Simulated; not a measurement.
# NbH2: response to strain

Aim: deform NbH2 (zz strain of -1 %) and compute stress, forces and field gradients with LAPW, PAW and all-electron datasets made for the crystal.

Method: DFT LDA, scalar-relativistic.

### 1 The system as given

The structure is cubic, space group Fm-3m (No. 225). Conventional cell: a = 4.563 Å, b = 4.563 Å, c = 4.563 Å, α = 90.00°, β = 90.00°, γ = 90.00°. Nb (site symmetry m-3m) has 8 H at 1.98 Å as nearest neighbours. H (site symmetry -43m) has 4 Nb at 1.98 Å as nearest neighbours.

As a file:

```cif
data_structure
_symmetry_space_group_name_H-M 'Fm-3m'
_symmetry_Int_Tables_number 225
_cell_length_a 4.5630
_cell_length_b 4.5630
_cell_length_c 4.5630
_cell_angle_alpha 90.000
_cell_angle_beta 90.000
_cell_angle_gamma 90.000
_cell_volume 95.01
loop_
_atom_site_label
_atom_site_type_symbol
_atom_site_symmetry_multiplicity
_atom_site_Wyckoff_symbol
_atom_site_fract_x
_atom_site_fract_y
_atom_site_fract_z
_atom_site_occupancy
Nb1 Nb 4 a 0.00000 0.00000 0.00000 1
H1 H 8 c 0.25000 0.75000 0.75000 1
```

The file gives the conventional cell by its symmetry; the runs use the cell typed in the input.

Atoms are numbered in the order of the input: Nb1, H2, H3.

### 2 After the deformation

Space group Fm-3m before, I4/mmm after.

### 3 Full-potential LAPW

File input.yaml:

```yaml
crystal:
  lattice:
    - [0.0, 2.2815, 2.258685]
    - [2.2815, 0.0, 2.258685]
    - [2.2815, 2.2815, 0.0]
  atoms:
    - { symbol: Nb, position: [0.0, 0.0, 0.0] }
    - { symbol: H, position: [0.25, 0.25, 0.25] }
    - { symbol: H, position: [0.75, 0.75, 0.75] }
kpoints:
  mp_grid: { grid: [15, 15, 15] }
  band_path:
    path:
      - [0.0, 0.0, 0.0]
      - [0.0, 0.5, 0.5]
      - [0.25, 0.75, 0.5]
      - [0.0, 0.5, 0.0]
      - [0.0, 0.0, 0.0]
      - [0.5, 0.5, 0.0]
      - [0.3775380063, 0.6224619937, 0.0]
      - [-0.3775380063, 0.3775380063, 0.0]
      - [0.0, 0.0, 0.0]
    npoints: 5
scf:
  occupations: { method: fermi_dirac, width: 0.03 }
hamiltonian:
  xc: lda
  pseudopotentials: { kind: all_electron, lapw: { basis_error: 0.001 } }
output:
  forces: true
  stress: true
  eigenvalues: true
```

Launch:

```sh
$ dft run input.yaml --threads 1 --pin off --max-ram 4096MiB --backend cpu --events-out ev --progress --plain --runs-dir out
```

Standard output:

```text
LAPW: plane waves up to 8.486 Å⁻¹, error target 1.0e-3 eV per atom; small_component_spin mean_spin; H in spheres of 0.677 Å, 1 of its electrons in bands, Dirac shells []; Nb in spheres of 1.292 Å, 31 of its electrons in bands, Dirac shells []
Engine: dft
Pseudopotentials: kind: all_electron
Pseudopotential: Nb, LAPW, valence charge 31, Koelling and Harmon's equation, gaussian nucleus
Pseudopotential: H, LAPW, valence charge 1, Koelling and Harmon's equation, gaussian nucleus
Functional definition: SPW92
  exchange = slater_x
  correlation = pw_c
Crystal: 3 atoms, lattice volume = 23.514 Å³
Basis set: ecut = 274.3395268173003 eV, 259 PW (Γ), exchange–correlation at level 2
Bands: 21, of which v1, the nominal top of the filled ones, is band 17 counted from 1 (16 counted from 0)
Symmetry: 16 space group operations
Space group: I4/mmm (ITA 139), of the structure as read, at distance tolerance 2.9e-5 Å
k-points: 288 of 3375
Non-local potential: Nb, projectors of the file, none
Non-local potential: H, projectors of the file, none
Initial density: superposition of atomic densities (chi_scale 0.1, normalization cell, long waves kept (reshape's long-wave potential 0.00 eV rms))
Initial wavefunctions: plane waves of lowest kinetic energy (no species holds an atomic orbital)
Functional: x = slater, c = lda
iter 1 solved again at ethr=6.07e-3 eV; its pass at ethr=1.00e-1 eV (dr2=2.00e0 eV) is discarded
SCF iter   1: F=—  HF=-103869.822293 eV  |F-HF|=—  |Δ(HF+E_count)|=         —  Δρ=9.38e-2  dr2=2.00e0  ethr=6.07e-3  ⟨swp⟩=2.0  Hψ=40183  notcnv=0
preconditioner: auto → Kerker (q_TF=auto, 2.887 Å⁻¹)  [metal: Δε(μ)=0.008 eV  Ē_g=9.610 eV  σ=0.030 eV  W_gap=0.07  n_scr=14 (ndim 8)  ℏωp=20.3 eV  f_vac=0.000  D(μ)=0.99/eV (n_scr^D=12)]
SCF iter   2: F=—  HF=-103868.603715 eV  |F-HF|=—  |Δ(HF+E_count)|=    1.22e0  Δρ=4.43e-2  dr2=4.90e-1  ethr=6.07e-3  ⟨swp⟩=2.5  Hψ=16778  notcnv=0
SCF iter   3: F=—  HF=-103868.445363 eV  |F-HF|=—  |Δ(HF+E_count)|=   1.58e-1  Δρ=2.05e-2  dr2=1.17e-1  ethr=1.49e-3  ⟨swp⟩=2.2  Hψ=18238  notcnv=0
iter 4 solved again at ethr=2.31e-5 eV; its pass at ethr=3.55e-4 eV (dr2=7.62e-3 eV) is discarded
SCF iter   4: F=—  HF=-103868.427165 eV  |F-HF|=—  |Δ(HF+E_count)|=   1.82e-2  Δρ=5.19e-3  dr2=7.63e-3  ethr=2.31e-5  ⟨swp⟩=2.0  Hψ=30584  notcnv=0
SCF iter   5: F=—  HF=-103868.426428 eV  |F-HF|=—  |Δ(HF+E_count)|=   7.37e-4  Δρ=1.49e-3  dr2=5.41e-4  ethr=2.31e-5  ⟨swp⟩=2.0  Hψ=17528  notcnv=0
SCF iter   6: F=—  HF=-103868.426391 eV  |F-HF|=—  |Δ(HF+E_count)|=   3.73e-5  Δρ=5.82e-4  dr2=8.99e-5  ethr=1.64e-6  ⟨swp⟩=2.0  Hψ=17473  notcnv=0
SCF iter   7: F=—  HF=-103868.426378 eV  |F-HF|=—  |Δ(HF+E_count)|=   1.30e-5  Δρ=9.56e-5  dr2=2.60e-6  ethr=2.72e-7  ⟨swp⟩=2.0  Hψ=17474  notcnv=0
SCF iter   8: F=—  HF=-103868.426377 eV  |F-HF|=—  |Δ(HF+E_count)|=   6.20e-7  Δρ=2.80e-5  dr2=1.88e-7  ethr=7.86e-9  ⟨swp⟩=3.0  Hψ=18051  notcnv=0
SCF iter   9: F=-103868.426377 eV  HF=-103868.426377 eV  |F-HF|=1.16e-10  |Δ(HF+E_count)|=   8.87e-8  Δρ=3.57e-6  dr2=2.14e-9  ethr=5.70e-10  ⟨swp⟩=2.0  Hψ=17474  notcnv=0
SCF 1 converged in 9 iterations: F = -103868.426377 eV  dr2 = 2.14e-9
NSCF: frozen V_eff on 41 k-points
SCF converged after 9 iterations
Free energy (F): -103868.426377 eV
Harris-Foulkes:  -103868.426377 eV  (|F-HF|=1.16e-10)
Internal energy: -103868.423231 eV  (E = F + TS)
E sigma→0 (E₀):  -103868.424804 eV
Entropy (-TS):   -0.003146 eV (-1.049 meV/atom)
Fermi energy:    16.716593 eV
--- Per-component energies (eV) ---
  E_band       = -4638.447248
  E_kinetic    = 107423.016023
  E_xc         = -3148.997399
  E_electrostatic = -208142.441855  (all electrons and nuclei)
  E_smearing   = -0.003146  (= −TS)
  E_closure    = 0.000000  (closes the sum)
  E_atoms      = -103849.164357  (free atoms, spherical and without spin; not in F)
  Σ components = -103868.426377   (vs F -103868.426377, Δ=0.00e0)
  Basis errors (estimates in eV, not in F): energy 4.8e-4 per atom: plane waves 4.4e-4 (2.8e-4 summed), levels above the bands 1.3e-125, relativity 3.9e-9, radial functions 4.5e-5, core shells 8.2e-13; eigenvalues (radial functions only) 1.1e-5; not estimated: angular momenta, meshes, grids; target (lapw.basis_error) 1.0e-3; muffin-tin radii H 0.677 Å, Nb 1.292 Å
--- Forces (eV/Å), atoms counted from 1 ---
  atom   1  Nb     0.00000000     0.00000000    -0.00000000
  atom   2  H      0.00000000     0.00000000     0.00000000
  atom   3  H      0.00000000     0.00000000     0.00000000
  max |Σ_I F_I| component: 2.37e-30 eV/Å
--- Stress (GPa, compression-positive) ---
       -6.967314       0.000000       0.000000
        0.000000      -6.967314       0.000000
        0.000000       0.000000      -5.530215
  P = ⅓ Tr σ = -6.4883 GPa (-64.883 kbar)
--- Band table (eV; the first three rows and the last of 288) ---
  k-point 0: bands = ["-417.6878", "-326.3061", "-326.3046", "-326.3046", "-176.5582", "-176.5582", "-176.5578", "-176.5512", "-176.5492", "-38.5145", "-14.3359", "-14.3359", "-14.3303", "6.0286", "15.3042", "15.3042", "15.3760", "15.6946", "17.9213", "18.0452", "29.1977"]
  k-point 1: bands = ["-417.6878", "-326.3061", "-326.3046", "-326.3046", "-176.5582", "-176.5582", "-176.5578", "-176.5512", "-176.5492", "-38.5106", "-14.3669", "-14.3400", "-14.3357", "6.1525", "14.1811", "15.3672", "15.4153", "16.9937", "17.8700", "17.9891", "27.9998"]
  k-point 2: bands = ["-417.6878", "-326.3061", "-326.3046", "-326.3046", "-176.5582", "-176.5582", "-176.5578", "-176.5512", "-176.5492", "-38.4997", "-14.4582", "-14.3517", "-14.3464", "6.5058", "13.0657", "15.5267", "15.5788", "17.7674", "17.8706", "18.5432", "26.6906"]
  k-point 287: bands = ["-417.6878", "-326.3061", "-326.3046", "-326.3046", "-176.5582", "-176.5582", "-176.5578", "-176.5512", "-176.5492", "-38.3926", "-15.0197", "-14.5957", "-14.5776", "9.1781", "11.8016", "12.4097", "19.3509", "19.5657", "19.7736", "23.2996", "24.0866"]
```

Run time: 30 s. Hardware: 1 thread of Intel Xeon Platinum 8488C (Sapphire Rapids), shared host; peak memory 0.66 GiB.

This run gives: pressure -6.49 GPa; no gap.

### 4 PAW with frozen cores

File input.yaml:

```yaml
crystal:
  lattice:
    - [0.0, 2.2815, 2.258685]
    - [2.2815, 0.0, 2.258685]
    - [2.2815, 2.2815, 0.0]
  atoms:
    - { symbol: Nb, position: [0.0, 0.0, 0.0] }
    - { symbol: H, position: [0.25, 0.25, 0.25] }
    - { symbol: H, position: [0.75, 0.75, 0.75] }
kpoints:
  mp_grid: { grid: [15, 15, 15] }
scf:
  occupations: { method: fermi_dirac, width: 0.03 }
hamiltonian:
  xc: lda
  pseudopotentials: { kind: paw }
output:
  forces: true
  stress: true
  eigenvalues: true
  efg: { contact_densities: true }
```

Launch:

```sh
$ dft run input.yaml --threads 1 --pin off --max-ram 4096MiB --backend cpu --events-out ev --progress --plain --runs-dir out
```

Standard output:

```text
Nb: output.efg is read without spin–orbit coupling, which moves field gradients at and beside such atoms by some per cent and up to a factor of two; PAW files take it under magnetization.noncollinear and magnetization.spin_orbit
Engine: dft
Pseudopotentials: kind: paw
Pseudopotential: Nb, paw, valence charge 13, recommended cutoff 420 eV (normal)
Pseudopotential: H, paw, valence charge 1, recommended cutoff 420 eV (normal)
Functional definition: SPW92
  exchange = slater_x
  correlation = pw_c
Crystal: 3 atoms, lattice volume = 23.514 Å³
Basis set: ecut = 420 eV, 459 PW (Γ)
Bands: 12, of which v1, the nominal top of the filled ones, is band 8 counted from 1 (7 counted from 0)
Symmetry: 16 space group operations
Space group: I4/mmm (ITA 139), of the structure as read, at distance tolerance 2.9e-5 Å
k-points: 288 of 3375
Non-local potential: Nb, projectors of the file, l = 0: 3, l = 1: 2, l = 2: 2, l = 3: 1
Non-local potential: H, projectors of the file, l = 0: 2, l = 1: 1
PAW form: soft (Blöchl's): semilocal exchange-correlation on the pseudo side does not see the compensation charge
PAW frozen core: Nb, regenerated for the run's functional, and the local potential with it (the file was generated under x = pbe(κ = 0.804, μ = 0.2195149727645171), c = pbe(β = 0.06672455060314922))
PAW one-centre angular grid: Nb, 590 points (default); XC on 64 Gauss nodes
PAW one-centre angular grid: H, 110 points (default); XC on 64 Gauss nodes
Initial density: superposition of atomic densities (neutral atoms: chi_scale 0, normalization atom), corrected by the library's trained network
Initial wavefunctions: pseudopotential atomic-orbital guess
Functional: x = slater, c = lda
SCF iter   1: F=—  HF=-4474.861283 eV  |F-HF|=—  |Δ(HF+E_count)|=         —  Δρ=1.09e-2  dr2=1.74e-2  ethr=1.77e-3  ⟨swp⟩=5.9  Hψ=19454  notcnv=0
preconditioner: auto → none  [metal: Δε(μ)=0.015 eV  Ē_g=8.763 eV  σ=0.030 eV  W_gap=0.12  n_scr=8 (ndim 8)  ℏωp=20.3 eV  f_vac=0.000  D(μ)=1.12/eV (n_scr^D=14)  sad-step TF]
SCF iter   2: F=—  HF=-4474.856712 eV  |F-HF|=—  |Δ(HF+E_count)|=   4.57e-3  Δρ=5.64e-3  dr2=4.59e-3  ethr=1.16e-4  ⟨swp⟩=2.0  Hψ=6616  notcnv=0  defer=36
SCF iter   3: F=—  HF=-4474.855139 eV  |F-HF|=—  |Δ(HF+E_count)|=   1.57e-3  Δρ=3.03e-4  dr2=1.79e-5  ethr=3.06e-5  ⟨swp⟩=2.0  Hψ=5426  notcnv=0  defer=49
SCF iter   4: F=—  HF=-4474.855141 eV  |F-HF|=—  |Δ(HF+E_count)|=   1.53e-6  Δρ=1.18e-4  dr2=2.02e-6  ethr=1.19e-7  ⟨swp⟩=2.5  Hψ=5475  notcnv=0  defer=49
iter 5 did not close the SCF: its close was put off for the readings that it lacked (scf_convergence_deferred on its scf_iter line)
SCF iter   5: F=-4474.855140 eV  HF=-4474.855140 eV  |F-HF|=4.51e-10  |Δ(HF+E_count)|=   2.61e-7  Δρ=1.89e-5  dr2=2.95e-8  ethr=1.35e-8  ⟨swp⟩=2.0  Hψ=5034  notcnv=0  defer=49
SCF iter   6: F=-4474.855140 eV  HF=-4474.855140 eV  |F-HF|=1.43e-10  |Δ(HF+E_count)|=   6.55e-9  Δρ=4.75e-6  dr2=1.31e-9  ethr=1.97e-10  ⟨swp⟩=2.5  Hψ=11473  notcnv=0
SCF 1 converged in 6 iterations: F = -4474.855140 eV  dr2 = 1.31e-9
SCF converged after 6 iterations
Free energy (F): -4474.855140 eV
Harris-Foulkes:  -4474.855140 eV  (|F-HF|=1.43e-10)
Internal energy: -4474.851991 eV  (E = F + TS)
E sigma→0 (E₀):  -4474.853566 eV
Entropy (-TS):   -0.003149 eV (-1.050 meV/atom)
Fermi energy:    15.069709 eV
--- Per-component energies (eV) ---
  E_band       = -104.452725
  E_kinetic    = 423.637569
  E_local      = -805.844134  (includes V_loc(G=0)·N_el)
  E_nonlocal   = 126.897159
  E_hartree    = 249.909148
  E_xc         = -193.163226
  E_vxc        = -237.128240  (∫ρ·V_xc dr)
  E_paw        = -2966.017649  (= ΣΔE_a)
  E_vpaw       = -111.830994  (= ΣTr[D̂ρ^β])
  E_aug_tail   = -0.002359  (compensation charges beyond the density's cutoff)
  E_ewald      = -1310.694193
  E_core_change = 0.425694  (= ΣΔE_core)
  E_smearing   = -0.003149  (= −TS)
  E_closure    = 0.000000  (closes the sum)
  Σ components = -4474.855140   (vs F -4474.855140, Δ=0.00e0)
--- Forces (eV/Å), atoms counted from 1 ---
  atom   1  Nb     0.00000000     0.00000000     0.00000000
  atom   2  H      0.00000000     0.00000000     0.00000000
  atom   3  H     -0.00000000    -0.00000000     0.00000000
  max |Σ_I F_I| component: 1.58e-30 eV/Å
--- Stress (GPa, compression-positive) ---
       -6.926904       0.000000       0.000000
        0.000000      -6.926904       0.000000
        0.000000       0.000000      -5.489606
  P = ⅓ Tr σ = -6.4478 GPa (-64.478 kbar)
--- PAW observables at the nuclei: V_zz in 10²¹ V/m², potentials from the cell's mean, atoms counted from 1 ---
  atom   1  Nb V_zz =    -0.080553   η = 0.0000   by run symmetry: allowed
            electrostatic potential = -6141.168636 V   contact ρ = 538557.552633 e/Å³
  atom   2  H  V_zz =    -0.007207   η = 0.0000   by run symmetry: allowed
            electrostatic potential = -49.164679 V   contact ρ = 2.809750 e/Å³
  atom   3  H  V_zz =    -0.007207   η = 0.0000   by run symmetry: allowed
            electrostatic potential = -49.164679 V   contact ρ = 2.809750 e/Å³
--- Band table (eV; the first three rows and the last of 288) ---
  k-point 0: bands = ["-40.1667", "-15.9920", "-15.9920", "-15.9864", "4.3814", "13.6584", "13.6584", "13.7300", "14.0534", "16.2727", "16.3966", "27.5411"]
  k-point 1: bands = ["-40.1628", "-16.0230", "-15.9962", "-15.9919", "4.5054", "12.5369", "13.7213", "13.7694", "15.3499", "16.2215", "16.3406", "26.3489"]
  k-point 2: bands = ["-40.1519", "-16.1142", "-16.0078", "-16.0026", "4.8587", "11.4212", "13.8807", "13.9327", "16.1191", "16.2223", "16.8985", "25.0415"]
  k-point 287: bands = ["-40.0447", "-16.6749", "-16.2514", "-16.2334", "7.5325", "10.1554", "10.7646", "17.7026", "17.9168", "18.1246", "21.6543", "22.4408"]
```

Wall time 3.7 s (1 thread of Intel Xeon Platinum 8488C (Sapphire Rapids), shared host); peak memory 0.43 GiB.

Read from it: pressure -6.45 GPa; no gap; Vzz Nb1 -0.08 (η = 0.00), H2 -0.01 (η = 0.00) (10²¹ V/m²).

(Part 1 of 2 ends here.)
